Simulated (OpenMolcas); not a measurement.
**Gd⁴⁺: CASSCF and CASPT2 terms and fine-structure levels**

Which level of Gd⁴⁺ lies lowest, and where do the others fall? The reference wave functions come first, then spin-orbit coupling, then second-order correlation.

The numbers are computed with OpenMolcas 26.06 (state-averaged CASSCF and CASPT2, spin-orbit coupling by RASSI with atomic mean-field integrals), except any that are marked as measured or tabulated.

## (1) The atom as given

- Species: Gd⁴⁺ (gadolinium, Z = 64, 60 electrons)
- Basis: ANO-RCC-VDZP [7s6p4d2f1g], 68 functions
- Scalar Hamiltonian: DKH2, point nucleus
- Inactive shells: 1s 2s 2p 3s 3p 3d 4s 4p 4d 5s 5p
- Active space: 6 electrons in 7 orbitals (4f)
- Some configurations of this space: 4f⁶
- Orbitals: optimised for each spin and parity, averaged over all roots

Outer shells as boxes (Hund's rule):

4f6
```
4f [↑ ][↑ ][↑ ][↑ ][↑ ][↑ ][  ]
```

The work runs as a chain of OpenMolcas steps in one folder; each step below is one input file. Labels, J, g values, rates, χT and fits are worked out afterwards by a script from the matrices that RASSI stores.

## (2) One- and two-electron integrals

Input file a.inp:

```
&GATEWAY
Coord
1

Gd 0.0 0.0 0.0
Basis=ANO-RCC-VDZP
Group=XYZ
NoMove
AngMom=0.0 0.0 0.0
AMFI
&SEWARD
```

Launch:

```sh
$ OMP_NUM_THREADS=1 MOLCAS_MEM=3942 MOLCAS_PROJECT=a pymolcas a.inp > a.log
```

Standard output:

```text
Basis set label: GD.ANO-RCC...7S6P4D2F1G.

      Electronic valence basis set:
      ------------------
      Associated Effective Charge  64.000000 au
      Associated Actual Charge     64.000000 au
      Nuclear Model: Point charge

      Shell  nPrim  nBasis  Cartesian Spherical Contaminant
         s      25       7        X
         p      22       6        X
         d      15       4                 X
         f      11       2                 X
         g       4       1                 X
                  Relativistic Douglas-Kroll-Hess integrals:
                    - DKH order of Hamiltonian: 2
                    - DKH order of Properties : 0
                  Atomic mean-field integrals
```

## (3) CASSCF: septets of even parity, 7 roots

Input file a.inp:

```
&RASSCF
FileOrb=start.orb
Symmetry=1
Spin=7
nActEl=6 0 0
Inactive=15 12
Ras2=0 7
CIRoot=7 7 1
SDav=7
CIMx=300
Iter=120 100
PrWF=0.3
OrbListing=Nothing
MaxOrb=0
Atom
>>> COPY $Project.JobIph JOB001
```

start.orb holds the contracted functions of the basis, ordered by shell, or the orbitals of the step before.

Standard output (excerpt; [...] marks lines left out):

```text
[...]
      Number of active orbitals                  7
[...]
      Spin quantum number                      3.0
[...]
      Active orbitals                            0   7
[...]
      Number of CSFs                             7
      Number of root(s) required                 7
[...]
      Convergence after  9 iterations
[...]
      Natural orbitals and occupation numbers for root  1
      sym 2:   1.000000   0.000000   1.000000   1.000000   1.000000   1.000000   1.000000
      Natural orbitals and occupation numbers for root  2
      sym 2:   1.000000   1.000000   1.000000   1.000000   0.000000   1.000000   1.000000
      Natural orbitals and occupation numbers for root  3
      sym 2:   1.000000   1.000000   1.000000   1.000000   1.000000   1.000000   0.000000
::    RASSCF root number  1 Total energy: -11258.78040622
::    RASSCF root number  2 Total energy: -11258.78040622
::    RASSCF root number  3 Total energy: -11258.78040622
::    RASSCF root number  4 Total energy: -11258.78040622
::    RASSCF root number  5 Total energy: -11258.78040622
::    RASSCF root number  6 Total energy: -11258.78040622
::    RASSCF root number  7 Total energy: -11258.78040622
```

## (4) Reference wave functions, quintets of even parity, 140 roots

Input file a.inp:

```
&RASSCF
FileOrb=start.orb
Symmetry=1
Spin=5
nActEl=6 0 0
Inactive=15 12
Ras2=0 7
CIRoot=140 140 1
SDav=140
CIMx=300
Iter=120 100
PrWF=0.3
OrbListing=Nothing
MaxOrb=0
Atom
>>> COPY $Project.JobIph JOB002
```

Launch:

```sh
$ OMP_NUM_THREADS=1 MOLCAS_MEM=3942 MOLCAS_PROJECT=a pymolcas a.inp > a.log
```

Standard output (excerpt; [...] marks lines left out):

```text
[...]
      Number of active orbitals                  7
[...]
      Spin quantum number                      2.0
[...]
      Active orbitals                            0   7
[...]
      Number of CSFs                           140
      Number of root(s) required               140
[...]
      Convergence after  7 iterations
[...]
      Natural orbitals and occupation numbers for root  1
      sym 2:   0.781625   0.880727   0.932216   0.934556   0.819347   0.784240   0.867288
      Natural orbitals and occupation numbers for root  2
      sym 2:   0.945870   0.946117   0.799268   0.794460   0.819347   0.842424   0.852512
      Natural orbitals and occupation numbers for root  3
      sym 2:   0.777844   0.778871   0.926642   0.919042   0.879558   0.819347   0.898697
::    RASSCF root number  1 Total energy: -11258.65842279
::    RASSCF root number  2 Total energy: -11258.65842279
::    RASSCF root number  3 Total energy: -11258.65842279
[...]
::    RASSCF root number 27 Total energy: -11258.63487240
::    RASSCF root number 28 Total energy: -11258.63487240
::    RASSCF root number 29 Total energy: -11258.63487240
::    RASSCF root number 30 Total energy: -11258.63487240
```

## (5) Reference wave functions, triplets of even parity, 588 roots

Input file a.inp:

```
&RASSCF
FileOrb=start.orb
Symmetry=1
Spin=3
nActEl=6 0 0
Inactive=15 12
Ras2=0 7
CIRoot=588 588 1
SDav=588
CIMx=300
Iter=120 100
PrWF=0.3
OrbListing=Nothing
MaxOrb=0
Atom
>>> COPY $Project.JobIph JOB003
```

Launch:

```sh
$ OMP_NUM_THREADS=1 MOLCAS_MEM=3942 MOLCAS_PROJECT=a pymolcas a.inp > a.log
```

Standard output (excerpt; [...] marks lines left out):

```text
[...]
      Number of active orbitals                  7
[...]
      Spin quantum number                      1.0
[...]
      Active orbitals                            0   7
[...]
      Number of CSFs                           588
      Number of root(s) required               588
[...]
      Convergence after  7 iterations
[...]
      Natural orbitals and occupation numbers for root  1
      sym 2:   0.863108   0.852371   0.863108   0.857143   0.853564   0.857143   0.853564
      Natural orbitals and occupation numbers for root  2
      sym 2:   0.852371   0.863108   0.853564   0.863108   0.853564   0.857143   0.857143
      Natural orbitals and occupation numbers for root  3
      sym 2:   0.853564   0.857143   0.852371   0.857143   0.863108   0.853564   0.863108
::    RASSCF root number  1 Total energy: -11258.55588439
::    RASSCF root number  2 Total energy: -11258.55588439
::    RASSCF root number  3 Total energy: -11258.55588439
[...]
::    RASSCF root number 27 Total energy: -11258.54546065
::    RASSCF root number 28 Total energy: -11258.54546065
::    RASSCF root number 29 Total energy: -11258.54546065
::    RASSCF root number 30 Total energy: -11258.54546065
```

## (6) Reference wave functions, singlets of even parity, 490 roots

Input file a.inp:

```
&RASSCF
FileOrb=start.orb
Symmetry=1
Spin=1
nActEl=6 0 0
Inactive=15 12
Ras2=0 7
CIRoot=490 490 1
SDav=490
CIMx=300
Iter=120 100
PrWF=0.3
OrbListing=Nothing
MaxOrb=0
Atom
>>> COPY $Project.JobIph JOB004
```

Launch:

```sh
$ OMP_NUM_THREADS=1 MOLCAS_MEM=3942 MOLCAS_PROJECT=a pymolcas a.inp > a.log
```

Standard output (excerpt; [...] marks lines left out):

```text
[...]
      Number of active orbitals                  7
[...]
      Spin quantum number                      0.0
[...]
      Active orbitals                            0   7
[...]
      Number of CSFs                           490
      Number of root(s) required               490
[...]
      Convergence after  7 iterations
[...]
      Natural orbitals and occupation numbers for root  1
      sym 2:   0.857143   0.857143   0.857143   0.857143   0.857143   0.857143   0.857143
      Natural orbitals and occupation numbers for root  2
      sym 2:   0.958458   1.046959   0.752870   0.904685   1.016872   0.507804   0.812352
      Natural orbitals and occupation numbers for root  3
      sym 2:   0.518791   0.950407   0.719674   0.846536   1.018177   1.062359   0.884056
::    RASSCF root number  1 Total energy: -11258.50966308
::    RASSCF root number  2 Total energy: -11258.50530270
::    RASSCF root number  3 Total energy: -11258.50530270
[...]
::    RASSCF root number 27 Total energy: -11258.49862027
::    RASSCF root number 28 Total energy: -11258.49862027
::    RASSCF root number 29 Total energy: -11258.49862027
::    RASSCF root number 30 Total energy: -11258.49862027
```

## (7) RASSI: spin-orbit coupling between the states

Input file a.inp:

```
&RASSI
NrOfJobIphs=4 7 126 308 173
1 2 3 4 5 6 7
1 2 3 4 5 6 7 8 9 10 11 12 13 14 15 16 17 18 19 20 21 22 23 24 25 26 27
28 29 30 31 32 33 34 35 36 37 38 39 40 41 42 43 44 45 46 47 48 49 50 51
52 53 54 55 56 57 58 59 60 61 62 63 64 65 66 67 68 69 70 71 72 73 74 75
76 77 78 79 80 81 82 83 84 85 86 87 88 89 90 91 92 93 94 95 96 97 98 99
100 101 102 103 104 105 106 107 108 109 110 111 112 113 114 115 116 117
118 119 120 121 122 123 124 125 126
1 2 3 4 5 6 7 8 9 10 11 12 13 14 15 16 17 18 19 20 21 22 23 24 25 26 27
28 29 30 31 32 33 34 35 36 37 38 39 40 41 42 43 44 45 46 47 48 49 50 51
52 53 54 55 56 57 58 59 60 61 62 63 64 65 66 67 68 69 70 71 72 73 74 75
76 77 78 79 80 81 82 83 84 85 86 87 88 89 90 91 92 93 94 95 96 97 98 99
100 101 102 103 104 105 106 107 108 109 110 111 112 113 114 115 116 117
118 119 120 121 122 123 124 125 126 127 128 129 130 131 132 133 134 135
136 137 138 139 140 141 142 143 144 145 146 147 148 149 150 151 152 153
154 155 156 157 158 159 160 161 162 163 164 165 166 167 168 169 170 171
172 173 174 175 176 177 178 179 180 181 182 183 184 185 186 187 188 189
190 191 192 193 194 195 196 197 198 199 200 201 202 203 204 205 206 207
208 209 210 211 212 213 214 215 216 217 218 219 220 221 222 223 224 225
226 227 228 229 230 231 232 233 234 235 236 237 238 239 240 241 242 243
244 245 246 247 248 249 250 251 252 253 254 255 256 257 258 259 260 261
262 263 264 265 266 267 268 269 270 271 272 273 274 275 276 277 278 279
280 281 282 283 284 285 286 287 288 289 290 291 292 293 294 295 296 297
298 299 300 301 302 303 304 305 306 307 308
1 2 3 4 5 6 7 8 9 10 11 12 13 14 15 16 17 18 19 20 21 22 23 24 25 26 27
28 29 30 31 32 33 34 35 36 37 38 39 40 41 42 43 44 45 46 47 48 49 50 51
52 53 54 55 56 57 58 59 60 61 62 63 64 65 66 67 68 69 70 71 72 73 74 75
76 77 78 79 80 81 82 83 84 85 86 87 88 89 90 91 92 93 94 95 96 97 98 99
100 101 102 103 104 105 106 107 108 109 110 111 112 113 114 115 116 117
118 119 120 121 122 123 124 125 126 127 128 129 130 131 132 133 134 135
136 137 138 139 140 141 142 143 144 145 146 147 148 149 150 151 152 153
154 155 156 157 158 159 160 161 162 163 164 165 166 167 168 169 170 171
172 173
IphNames
JOB001
JOB002
JOB003
JOB004
EJob
SpinOrbit
DIPRint=1.0
SOCoupling=1000.0
Subsets=2
Property=9
'ANGMOM' 1 'ANGMOM' 2 'ANGMOM' 3 'MLTPL  1' 1 'MLTPL  1' 2 'MLTPL  1' 3
'AMFI' 1 'AMFI' 2 'AMFI' 3
SOProperty=3
'ANGMOM' 1 'ANGMOM' 2 'ANGMOM' 3
```

Standard output (excerpt; [...] marks lines left out):

```text
SPIN-FREE ENERGIES:
  (Shifted by EMIN (a.u.) =     -11258.7804062240)
 SF State       Relative EMIN(au)   Rel lowest level(eV)    D:o, cm**(-1)      L_eff
     1             0.0000000000        0.0000000000              0.0000         3.0
     2             0.0000000000        0.0000000000              0.0000         3.0
     3             0.0000000000        0.0000000000              0.0000         3.0
     4             0.0000000000        0.0000000000              0.0000         3.0
     5             0.0000000000        0.0000000000              0.0000         3.0
     6             0.0000000000        0.0000000000              0.0000         3.0
     7             0.0000000000        0.0000000000              0.0000         3.0
     8             0.1219834323        3.3193382923          26772.2688         2.0
     9             0.1219834323        3.3193382923          26772.2688         2.0
    10             0.1219834323        3.3193382923          26772.2688         2.0
[...]
Eigenvalues of complex Hamiltonian:
   -----------------------------------
  (Shifted by EMIN (a.u.) =     -11258.7804062240)
 SO State       Relative EMIN(au)   Rel lowest level(eV)    D:o, cm**(-1)     J-value
     1            -0.0236201435        0.0000000000              0.0000         0.0
     2            -0.0213442205        0.0619310222            499.5074         0.7
     3            -0.0213442205        0.0619310222            499.5074         1.0
     4            -0.0213442205        0.0619310222            499.5074         0.6
     5            -0.0173327108        0.1710897615           1379.9320         1.2
     6            -0.0173327108        0.1710897615           1379.9320         1.4
     7            -0.0173327108        0.1710897615           1379.9320         1.9
     8            -0.0173327108        0.1710897615           1379.9320         1.5
     9            -0.0173327108        0.1710897615           1379.9320         1.8
    10            -0.0121500063        0.3121183361           2517.4042         2.3
    11            -0.0121500063        0.3121183361           2517.4042         2.5
[...]
```

These steps took 16 min in all on 1 thread, shared host.

Spin-free terms, from the roots grouped by L:

| configuration | term | E (cm⁻¹) |
| --- | --- | --- |
| 4f⁶ | ⁷F | 0.0 |
| 4f⁶ | ⁵D(1) | 26772 |
| 4f⁶ | ⁵L | 30537 |
| 4f⁶ | ⁵G(1) | 31941 |
| 4f⁶ | ⁵H(1) | 36828 |
| 4f⁶ | ⁵I(1) | 42018 |
| 4f⁶ | ⁵F(1) | 42219 |
| 4f⁶ | ⁵K | 47716 |
| 4f⁶ | ³P(1) | 49277 |
| 4f⁶ | ³O | 50518 |
| 4f⁶ | ³M(1) | 51565 |
| 4f⁶ | ³K(1) | 52204 |
| 4f⁶ | ⁵G(2) | 52253 |
| 4f⁶ | ³H(1) | 52630 |
| 4f⁶ | ³F(1) | 53218 |
| 4f⁶ | ³I(1) | 53582 |
| 4f⁶ | ⁵D(2) | 54016 |
| 4f⁶ | ³N | 56816 |
| 4f⁶ | ⁵P | 56900 |
| 4f⁶ | ¹S | 59421 |
| 4f⁶ | ³K(2) | 59811 |
| 4f⁶ | ⁵H(2) | 60139 |
| 4f⁶ | ¹Q | 60378 |
| 4f⁶ | ³G(1) | 60409 |
| 4f⁶ | ³D(1) | 60980 |
| 4f⁶ | ¹N | 61845 |
| 4f⁶ | ¹I(1) | 62690 |
| 4f⁶ | ³G(2) | 63484 |
| 4f⁶ | ¹L | 63768 |
| 4f⁶ | ³H(2) | 64731 |

Levels with spin-orbit coupling, from the RASSI matrices grouped by J:

| Configuration | Term | J | E (cm⁻¹) | g | Leading % | Second |
| --- | --- | --- | --- | --- | --- | --- |
| 4f⁶ | ⁷F | 0 | 0.0 |  | 93 | 6 ⁵D(1) |
| 4f⁶ | ⁷F | 1 | 500 | 1.500 | 95 | 5 ⁵D(1) |
| 4f⁶ | ⁷F | 2 | 1380 | 1.499 | 96 | 3 ⁵D(1) |
| 4f⁶ | ⁷F | 3 | 2517 | 1.498 | 97 |  |
| 4f⁶ | ⁷F | 4 | 3819 | 1.497 | 98 |  |
| 4f⁶ | ⁷F | 5 | 5218 | 1.496 | 98 |  |
| 4f⁶ | ⁷F | 6 | 6668 | 1.495 | 96 | 3 ⁵G(1) |
| 4f⁶ | ⁵D(1) | 0 | 22573 |  | 81 | 13 ³P(1) |
| 4f⁶ | ⁵D(1) | 1 | 24722 | 1.495 | 88 | 7 ³P(1) |
| 4f⁶ | ⁵D(1) | 2 | 27893 | 1.493 | 93 | 3 ⁷F |
| 4f⁶ | ⁵D(1) | 3 | 31688 | 1.489 | 95 | 2 ⁵F(1) |
| 4f⁶ | ⁵L | 6 | 31996 | 0.730 | 91 | 6 ³K(1) |
| 4f⁶ | ⁵L | 7 | 33367 | 0.917 | 95 | 4 ³K(1) |
| 4f⁶ | ⁵L | 8 | 34595 | 1.043 | 96 |  |
| 4f⁶ | ⁵G(1) | 2 | 34802 | 0.357 | 92 | 6 ³F(1) |
| 4f⁶ | ⁵G(1) | 3 | 35050 | 0.875 | 84 | 12 ⁵H(1) |
| 4f⁶ | ⁵G(1) | 4 | 35142 | 1.117 | 74 | 17 ⁵H(1) |
| 4f⁶ | ⁵G(1) | 6 | 35185 | 1.290 | 68 | 16 ⁵H(1) |
| 4f⁶ | ⁵G(1) | 5 | 35191 | 1.219 | 72 | 20 ⁵H(1) |
| 4f⁶ | ⁵L | 9 | 35617 | 1.132 | 97 | 2 ³M(1) |
| 4f⁶ | ⁵D(1) | 4 | 36040 | 1.470 | 90 | 4 ⁵G(1) |
| 4f⁶ | ⁵L | 10 | 36315 | 1.195 | 95 | 5 ³M(1) |
| 4f⁶ | ⁵H(1) | 3 | 40478 | 0.562 | 83 | 12 ⁵G(1) |
| 4f⁶ | ⁵H(1) | 7 | 40997 | 1.259 | 79 | 15 ⁵I(1) |
| 4f⁶ | ⁵H(1) | 4 | 41157 | 0.925 | 69 | 19 ⁵G(1) |
| 4f⁶ | ⁵H(1) | 5 | 41561 | 1.101 | 59 | 21 ⁵G(1) |
| 4f⁶ | ⁵H(1) | 6 | 41606 | 1.204 | 60 | 18 ⁵G(1) |
| 4f⁶ | ³P(1) | 0 | 43983 |  | 71 | 14 ¹S |
| 4f⁶ | ⁵F(1) | 2 | 45126 | 0.991 | 84 | 4 ³D(1) |
| 4f⁶ | ⁵F(1) | 3 | 45280 | 1.229 | 80 | 6 ⁵G(2) |
| 4f⁶ | ⁵I(1) | 4 | 45317 | 0.648 | 82 | 9 ⁵H(1) |
| 4f⁶ | ⁵F(1) | 1 | 45445 | 0.040 | 94 | 4 ³D(1) |
| 4f⁶ | ⁵F(1) | 4 | 45968 | 1.322 | 80 | 8 ⁵G(2) |
| 4f⁶ | ⁵I(1) | 5 | 45989 | 0.918 | 64 | 18 ⁵H(1) |
| 4f⁶ | ⁵I(1) | 6 | 46639 | 1.084 | 61 | 21 ⁵H(1) |
| 4f⁶ | ⁵F(1) | 5 | 46646 | 1.380 | 87 | 6 ⁵G(2) |
| 4f⁶ | ⁵I(1) | 8 | 46749 | 1.238 | 90 | 3 ⁵K |
| 4f⁶ | ⁵I(1) | 7 | 47283 | 1.183 | 73 | 16 ⁵H(1) |
| 4f⁶ | ⁵K | 5 | 49340 | 0.729 | 71 | 14 ⁵I(1) |
| 4f⁶ | ⁵K | 6 | 50737 | 0.979 | 39 | 20 ³I(1) |

The table of levels holds 40 of 162 computed; the rest, higher up, is left out.

Orbitals of the lowest block:

| shell | space | energy (hartree) | mean occupation | ⟨r²⟩ (bohr²) |
| --- | --- | --- | --- | --- |
| 1s | inactive | -1855.0117 | 2.000 | 0.000621 |
| 2s | inactive | -312.3178 | 2.000 | 0.0102 |
| 2p | inactive | -278.5461 | 6.000 | 0.00822 |
| 3s | inactive | -72.5030 | 2.000 | 0.0677 |
| 3p | inactive | -61.7562 | 6.000 | 0.0679 |
| 3d | inactive | -47.2567 | 10.000 | 0.0573 |
| 4s | inactive | -16.8540 | 2.000 | 0.344 |
| 4p | inactive | -13.1886 | 6.000 | 0.387 |
| 4d | inactive | -7.9223 | 10.000 | 0.467 |
| 4f | RAS2 |  | 6.000 | 0.752 |
| 5s | inactive | -3.7713 | 2.000 | 1.98 |
| 5p | inactive | -2.7201 | 6.000 | 2.48 |

[end of part 1 of 2]
